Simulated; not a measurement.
# Yb3InC under changes of volume

One of the cells (25.961 Å³/atom); the others are scaled copies at fixed shape and fractional positions:

```
Yb In C
1.0
     5.06325    0.00000    0.00000
     0.00000    5.06325    0.00000
     0.00000    0.00000    5.06325
Yb In C
3 1 1
Cartesian
  0.0000 2.5316 2.5316
  2.5316 2.5316 0.0000
  2.5316 0.0000 2.5316
  0.0000 0.0000 0.0000
  2.5316 2.5316 2.5316
```

The cell comes from a database or a generator and needn't be the stable form of this composition.

```yaml
Program: an electronic-structure code
Functional: PBE
Potentials_or_basis: built-in PAW
Cutoff: "420 eV (not typed: the program's choice for these potentials)"
k_mesh: 5 × 5 × 5
Occupations: fermi-dirac, width 0.05 eV
Spin: collinear spin, ferromagnetic start
Starting_moments: "[1.0, 1.0, 1.0, 0.0, 0.0] μB"
```

| volume (Å³/atom) | energy over the lowest point (meV/atom) | pressure (GPa) |
| --- | --- | --- |
| 24.403 | 0.00 | -1.1 |
| 24.922 | 5.26 | -2.1 |
| 25.442 | 13.43 | -2.9 |
| 25.961 | 24.19 | -3.7 |
| 26.480 | 37.27 | -4.4 |
| 26.999 | 52.42 | -5.0 |
| 27.518 | ? | ? |

Problem. What does the run at 27.518 Å³/atom give?

Solution. Energy over the lowest point 69.42 meV/atom; pressure -5.5 GPa.

Worked out: A Birch-Murnaghan fit of order 3 (a polynomial in V^(-2/3)) to the other rows has its minimum at 23.85 Å³/atom, just outside them, with B0 = V·E''(V) = 52 GPa and B' = 4.2. It gives 69.43 meV/atom at 27.518 Å³/atom, against the run's 69.42, and -dE/dV = -5.5 GPa, against -5.5.

Energies are extrapolated to zero smearing.

Caveats: without U or exact exchange the f levels are misplaced, which can close gaps and shift moments and volumes; the starting moments weren't kept.

Cost: 7 timed runs behind this (PBE single point; inputs of 5 atoms) needed 11 to 12 s of wall time each (median 12 s), on 2 threads of Arm Neoverse V2. Launch command: `dft run input.yaml --threads 2 --pin off --max-ram 5120MiB --backend cpu --events-out ev --progress --plain --runs-dir out`. The hosts were shared with other jobs. The program was a development build.
